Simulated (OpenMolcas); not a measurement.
# Pm³⁺ among point charges: CASSCF levels and susceptibility

How does a field of 12 point charges split the states of Pm³⁺, and what χT follows?

Program: OpenMolcas 26.06. Level of theory: state-averaged CASSCF, spin-orbit coupling by RASSI with atomic mean-field integrals. These are calculated values, not measurements, unless marked.

## Step 1: Starting point

```
Species                           : Pm³⁺ (promethium, Z = 61, 58 electrons)
Basis                             : ANO-RCC-VDZP [7s6p4d2f1g], 68 functions
Scalar Hamiltonian                : DKH2, point nucleus
Inactive shells                   : 1s 2s 2p 3s 3p 3d 4s 4p 4d 5s 5p
Active space                      : 4 electrons in 7 orbitals (4f)
Some configurations of this space : 4f⁴
Orbitals                          : optimised for the highest spin of each parity, averaged over all roots
```

The outer shells:

4f4
```
4f [↑ ][↑ ][↑ ][↑ ][  ][  ][  ]
```

The ion sits among 12 point charges of -0.5 e arranged as a cuboctahedron (Oh), 2.29 Å from the ion.

Each step is its own input file, run in one work folder so that later steps find the files of earlier ones. Labels, J, g values, rates, χT and fits are worked out afterwards by a script from the matrices that RASSI stores. The input lists half of the charges; inversion (Group=XYZ) makes the rest.

## Step 2: Basis and integrals

Contents of a.inp:

```
&GATEWAY
Coord
1

Pm 0.0 0.0 0.0
Basis=ANO-RCC-VDZP
Group=XYZ
NoMove
AngMom=0.0 0.0 0.0
AMFI
XField
6 Angstrom 0
1.619275 1.619275 0.000000 -0.500000
1.619275 -1.619275 0.000000 -0.500000
0.000000 1.619275 1.619275 -0.500000
0.000000 1.619275 -1.619275 -0.500000
1.619275 0.000000 1.619275 -0.500000
1.619275 0.000000 -1.619275 -0.500000
&SEWARD
```

Started as:

```
> OMP_NUM_THREADS=1 MOLCAS_MEM=2252 MOLCAS_PROJECT=a pymolcas a.inp > a.log
```

Standard output:

```text
Basis set label: PM.ANO-RCC...7S6P4D2F1G.

      Electronic valence basis set:
      ------------------
      Associated Effective Charge  61.000000 au
      Associated Actual Charge     61.000000 au
      Nuclear Model: Point charge

      Shell  nPrim  nBasis  Cartesian Spherical Contaminant
         s      25       7        X
         p      22       6        X
         d      15       4                 X
         f      11       2                 X
         g       4       1                 X
                  Relativistic Douglas-Kroll-Hess integrals:
                    - DKH order of Hamiltonian: 2
                    - DKH order of Properties : 0
                  Atomic mean-field integrals
```

## Step 3: CASSCF: quintets of even parity, 35 roots

Contents of a.inp:

```
&RASSCF
FileOrb=start.orb
Symmetry=1
Spin=5
nActEl=4 0 0
Inactive=15 12
Ras2=0 7
CIRoot=35 35 1
SDav=35
CIMx=300
Iter=120 100
PrWF=0.3
OrbListing=Nothing
MaxOrb=0
>>> COPY $Project.JobIph JOB001
```

start.orb holds the contracted functions of the basis, ordered by shell, or the orbitals of the step before.

Standard output, shortened:

```text
[...]
      Number of active orbitals                  7
[...]
      Spin quantum number                      2.0
[...]
      Active orbitals                            0   7
[...]
      Number of CSFs                            35
      Number of root(s) required                35
[...]
      Convergence after 10 iterations
[...]
      Natural orbitals and occupation numbers for root  1
      sym 2:   0.162758   1.000000   0.837242   0.837242   0.837242   0.162758   0.162758
      Natural orbitals and occupation numbers for root  2
      sym 2:   0.096922   0.395929   0.958963   0.594059   0.410650   0.909119   0.634357
      Natural orbitals and occupation numbers for root  3
      sym 2:   0.594588   0.910936   0.094772   0.959053   0.397113   0.633839   0.409698
::    RASSCF root number  1 Total energy: -10015.05796859
::    RASSCF root number  2 Total energy: -10015.05776542
::    RASSCF root number  3 Total energy: -10015.05776542
[...]
::    RASSCF root number 27 Total energy: -10014.94866584
::    RASSCF root number 28 Total energy: -10014.94866584
::    RASSCF root number 29 Total energy: -10014.94866584
::    RASSCF root number 30 Total energy: -10014.94830537
```

## Step 4: CASSCF: triplets of even parity, 162 roots

Contents of a.inp:

```
&RASSCF
FileOrb=start.orb
Symmetry=1
Spin=3
nActEl=4 0 0
Inactive=15 12
Ras2=0 7
CIRoot=162 162 1
SDav=210
CIMx=300
Iter=120 100
PrWF=0.3
OrbListing=Nothing
MaxOrb=0
CIOnly
>>> COPY $Project.JobIph JOB002
```

Standard output, shortened:

```text
[...]
      Number of active orbitals                  7
[...]
      Spin quantum number                      1.0
[...]
      Active orbitals                            0   7
[...]
      Number of CSFs                           210
      Number of root(s) required               162
[...]
      Natural orbitals and occupation numbers for root  1
      sym 2:   0.546038   0.596532   0.580735   0.554285   0.574773   0.562528   0.585110
      Natural orbitals and occupation numbers for root  2
      sym 2:   0.548116   0.573955   0.579390   0.595597   0.563372   0.584649   0.554921
      Natural orbitals and occupation numbers for root  3
      sym 2:   0.595309   0.571506   0.544234   0.579701   0.591618   0.557145   0.560487
::    RASSCF root number  1 Total energy: -10014.97499660
::    RASSCF root number  2 Total energy: -10014.97499660
::    RASSCF root number  3 Total energy: -10014.97499660
[...]
::    RASSCF root number 27 Total energy: -10014.94340835
::    RASSCF root number 28 Total energy: -10014.94340835
::    RASSCF root number 29 Total energy: -10014.94333189
::    RASSCF root number 30 Total energy: -10014.94333189
```

CIOnly: the orbitals of an earlier block are kept, and only the CI is solved.

## Step 5: Reference wave functions, singlets of even parity, 162 roots

Contents of a.inp:

```
&RASSCF
FileOrb=start.orb
Symmetry=1
Spin=1
nActEl=4 0 0
Inactive=15 12
Ras2=0 7
CIRoot=162 162 1
SDav=196
CIMx=300
Iter=120 100
PrWF=0.3
OrbListing=Nothing
MaxOrb=0
CIOnly
>>> COPY $Project.JobIph JOB003
```

Started as:

```
> OMP_NUM_THREADS=1 MOLCAS_MEM=2252 MOLCAS_PROJECT=a pymolcas a.inp > a.log
```

Standard output, shortened:

```text
[...]
      Number of active orbitals                  7
[...]
      Spin quantum number                      0.0
[...]
      Active orbitals                            0   7
[...]
      Number of CSFs                           196
      Number of root(s) required               162
[...]
      Natural orbitals and occupation numbers for root  1
      sym 2:   0.207812   0.886965   0.696334   0.362184   0.412105   0.710208   0.724392
      Natural orbitals and occupation numbers for root  2
      sym 2:   0.212433   0.886964   0.712540   0.694397   0.724985   0.412726   0.355956
      Natural orbitals and occupation numbers for root  3
      sym 2:   0.728422   0.886958   0.379583   0.731234   0.249150   0.342958   0.681696
::    RASSCF root number  1 Total energy: -10014.92474292
::    RASSCF root number  2 Total energy: -10014.92474292
::    RASSCF root number  3 Total energy: -10014.92474292
[...]
::    RASSCF root number 27 Total energy: -10014.89781101
::    RASSCF root number 28 Total energy: -10014.89781101
::    RASSCF root number 29 Total energy: -10014.89751478
::    RASSCF root number 30 Total energy: -10014.89751478
```

CIOnly: the orbitals of an earlier block are kept, and only the CI is solved.

## Step 6: RASSI: spin-orbit coupling between the states

Contents of a.inp:

```
&RASSI
NrOfJobIphs=3 33 106 31
1 2 3 4 5 6 7 8 9 10 11 12 13 14 15 16 17 18 19 20 21 22 23 24 25 26 27
28 29 30 31 32 33
1 2 3 4 5 6 7 8 9 10 11 12 13 14 15 16 17 18 19 20 21 22 23 24 25 26 27
28 29 30 31 32 33 34 35 36 37 38 39 40 41 42 43 44 45 46 47 48 49 50 51
52 53 54 55 56 57 58 59 60 61 62 63 64 65 66 67 68 69 70 71 72 73 74 75
76 77 78 79 80 81 82 83 84 85 86 87 88 89 90 91 92 93 94 95 96 97 98 99
100 101 102 103 104 105 106
1 2 3 4 5 6 7 8 9 10 11 12 13 14 15 16 17 18 19 20 21 22 23 24 25 26 27
28 29 30 31
IphNames
JOB001
JOB002
JOB003
EJob
SpinOrbit
DIPRint=1.0
SOCoupling=1000.0
Subsets=2
Property=9
'ANGMOM' 1 'ANGMOM' 2 'ANGMOM' 3 'MLTPL  1' 1 'MLTPL  1' 2 'MLTPL  1' 3
'AMFI' 1 'AMFI' 2 'AMFI' 3
SOProperty=3
'ANGMOM' 1 'ANGMOM' 2 'ANGMOM' 3
```

Started as:

```
> OMP_NUM_THREADS=1 MOLCAS_MEM=2252 MOLCAS_PROJECT=a pymolcas a.inp > a.log
```

Standard output, shortened:

```text
SPIN-FREE ENERGIES:
  (Shifted by EMIN (a.u.) =     -10015.0579685860)
 SF State       Relative EMIN(au)   Rel lowest level(eV)    D:o, cm**(-1)      L_eff
     1             0.0000000000        0.0000000000              0.0000         6.0
     2             0.0002031622        0.0055283242             44.5889         6.0
     3             0.0002031622        0.0055283242             44.5889         6.0
     4             0.0002031622        0.0055283242             44.5889         6.0
     5             0.0004117862        0.0112052722             90.3766         6.0
     6             0.0004117862        0.0112052722             90.3766         6.0
     7             0.0005527421        0.0150408794            121.3129         6.0
     8             0.0005527421        0.0150408794            121.3129         6.0
     9             0.0005527421        0.0150408794            121.3129         6.0
    10             0.0005716214        0.0155546106            125.4564         6.0
[...]
Eigenvalues of complex Hamiltonian:
   -----------------------------------
  (Shifted by EMIN (a.u.) =     -10015.0579685860)
 SO State       Relative EMIN(au)   Rel lowest level(eV)    D:o, cm**(-1)     J-value
     1            -0.0195556897        0.0000000000              0.0000         2.8
     2            -0.0195556897        0.0000000001              0.0000         3.5
     3            -0.0194873489        0.0018596478             14.9991         3.8
     4            -0.0194873489        0.0018596477             14.9991         1.7
     5            -0.0194873489        0.0018596477             14.9991         3.7
     6            -0.0193830902        0.0046966715             37.8812         3.2
     7            -0.0192701517        0.0077698855             62.6684         3.5
     8            -0.0192701517        0.0077698855             62.6684         3.0
     9            -0.0192701517        0.0077698855             62.6684         3.0
    10            -0.0123092216        0.1971864433           1590.4159         4.2
    11            -0.0123092216        0.1971864432           1590.4159         4.1
[...]
```

These steps took 62 s in all on 1 thread, shared host.

States without spin-orbit coupling:

| state | degeneracy | E (cm-1) | free-ion L (%) |
| --- | --- | --- | --- |
| 5A2 | 1 | 0 | I (100) |
| 5T2 | 3 | 45 | I (100) |
| 5E | 2 | 90 | I (100) |
| 5T1 | 3 | 121 | I (100) |
| 5A1 | 1 | 125 | I (100) |
| 5T2 | 3 | 161 | I (100) |
| 5T1 | 3 | 15244 | F (100) |
| 5A1 | 1 | 15282 | S (100) |
| 5T2 | 3 | 15310 | F (100) |
| 5A2 | 1 | 15317 | F (100) |
| 3T1 | 3 | 18210 | K (100) |
| 3E | 2 | 18214 | K (100) |
| 3T2 | 3 | 18215 | K (100) |
| 3A2 | 1 | 18217 | K (100) |
| 3T1 | 3 | 18226 | K (100) |
| 3T2 | 3 | 18227 | K (100) |
| 3T2 | 3 | 23231 | H (100) |
| 3T1 | 3 | 23234 | H (100) |
| 3E | 2 | 23307 | H (100) |
| 3T1 | 3 | 23314 | H (100) |
| 5T2 | 3 | 23909 | G (100) |
| 5E | 2 | 23933 | G (100) |
| 5T1 | 3 | 23989 | G (100) |
| 5A1 | 1 | 24068 | G (100) |

With spin-orbit coupling:

| E (cm-1) | Degeneracy | Label | 2S+1 | J | abs mJ (%) |
| --- | --- | --- | --- | --- | --- |
| 0.0 | 2 | E | 5 | 4.00 | 2 (50) |
| 15.0 | 3 | T1 | 5 | 4.00 | 1 (58) |
| 37.9 | 1 | A1 | 5 | 4.00 | 0 (58) |
| 62.7 | 3 | T2 | 5 | 4.00 | 3 (58) |
| 1590 | 3 | T1 | 5 | 5.00 | 5 (34) |
| 1610 | 3 | T2 | 5 | 5.00 | 2 (33) |
| 1614 | 2 | E | 5 | 5.00 | 2 (50) |
| 1621 | 3 | T1 | 5 | 5.00 | 3 (60) |
| 3348 | 2 | E | 5 | 6.00 | 0 (44) |
| 3348 | 3 | T2 | 5 | 6.00 | 1 (49) |
| 3367 | 1 | A2 | 5 | 6.00 | 2 (69) |
| 3369 | 3 | T2 | 5 | 6.00 | 3 (34) |
| 3372 | 3 | T1 | 5 | 6.00 | 4 (33) |
| 3375 | 1 | A1 | 5 | 6.00 | 4 (87) |
| 5221 | 3 | T2 | 5 | 7.00 | 2 (33) |
| 5222 | 3 | T1 | 5 | 7.00 | 7 (34) |
| 5246 | 1 | A2 | 5 | 7.00 | 2 (54) |
| 5247 | 3 | T2 | 5 | 7.00 | 3 (43) |
| 5247 | 2 | E | 5 | 7.00 | 4 (50) |
| 5252 | 3 | T1 | 5 | 7.00 | 5 (55) |
| 7150 | 2 | E | 5 | 8.00 | 2 (48) |
| 7155 | 3 | T1 | 5 | 8.00 | 3 (35) |
| 7178 | 1 | A1 | 5 | 8.00 | 0 (52) |
| 7210 | 3 | T1 | 5 | 8.00 | 4 (28) |

The table of states holds 24 of 72 computed; the rest, higher up, is left out.

Powder χT (cm³ K/mol): 0.13 at 2 K, 0.31 at 5 K, 0.52 at 10 K, 0.70 at 20 K, 0.86 at 50 K, 0.92 at 100 K, 0.95 at 150 K, 0.96 at 200 K, 0.98 at 250 K, 1.00 at 300 K.

Stevens parameters of the J = 4 multiplet, 63 cm⁻¹ wide (cm⁻¹): B40 = -1.553e-02, B44 = -7.766e-02, B60 = -3.312e-04, B64 = 6.956e-03.

Orbitals of the lowest block (energies include the constant potential of the surroundings):

```
shell     space  energy (hartree)  mean occupation  ⟨r²⟩ (bohr²)
   1s  inactive        -1666.5784            2.000      0.000698
   2s  inactive         -275.1248            2.000        0.0115
   2p  inactive         -245.9106            6.000       0.00920
   3s  inactive          -61.6450            2.000        0.0769
   3p  inactive          -52.2170            6.000        0.0769
   3d  inactive          -39.0726           10.000        0.0653
   4s  inactive          -12.8726            2.000         0.396
   4p  inactive           -9.6604            6.000         0.445
   4d  inactive           -4.9502           10.000         0.547
   4f      RAS2                              4.000          1.01
   5s  inactive           -1.5435            2.000          2.34
   5p  inactive           -0.6396            6.000          3.00
```

## Step 7: Results

```
                                            quantity                            value
                                              method                           CASSCF
                              spin-free ground state  5A2, 1-fold in its orbital part
first state of the same spin within the active space                 5T2 at 44.6 cm⁻¹
                                        lowest level   2-fold E, g = 0.00, 0.00, 0.00
                                          next level                        15.0 cm⁻¹
                                         χT at 300 K                   1.00 cm³ K/mol
                           effective moment at 300 K                          2.83 μB
```

The spin-free ground state (5A2) comes to 100 % from free-ion I terms and keeps the highest spin of the shell. The triplets, singlets rest on orbitals optimised for another spin in at least one step, which raises them against the optimised states. Not all states of the active space went into the spin-orbit step. High states of lower spin are left out of the spin-orbit mixing, and CASSCF puts spin-flip levels too high. This is an electrostatic model: the charges have no orbitals.
